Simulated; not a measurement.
CdPbS2, 4 atoms in the cell. Symmetry: R-3m, No. 166, trigonal system. Conventional cell: a = 4.079 Å, b = 4.079 Å, c = 19.868 Å, α = 90.00°, β = 90.00°, γ = 120.00°. Pb (site symmetry -3m) is surrounded by 6 S at 2.98 Å. Around Cd (site symmetry -3m) lie 6 S at 2.78 Å. S (site symmetry 3m) has 3 Cd at 2.78 Å and 3 Pb at 2.98 Å as nearest neighbours. The cell comes from a database or a generator and needn't be the stable form of this composition.

- Program: an electronic-structure code
- Task: Born charges and dielectric tensor
- Functional: PBEsol
- Potentials or basis: built-in PAW
- Cutoff: 420 eV (not typed: the program's choice for these potentials)
- k mesh: 8 × 8 × 8
- Occupations: fixed
- Spin: no spin polarisation

Potentials or basis: built-in PAW.

Command:

```sh
$ dft run input.yaml --threads 2 --pin off --max-ram 5632MiB --backend cpu --events-out ev --progress --plain --runs-dir out
```

Hardware: 2 threads of Intel(R) Xeon(R) 6975P-C (Granite Rapids) (shared host).

Q: How long does it take, and how much memory?

A: It took 87 s on 2 threads of Intel(R) Xeon(R) 6975P-C (Granite Rapids), on a shared host, peak memory 1.9 GiB. Counts: scf iterations 12, plane waves 1865, k points 150, bands 28.
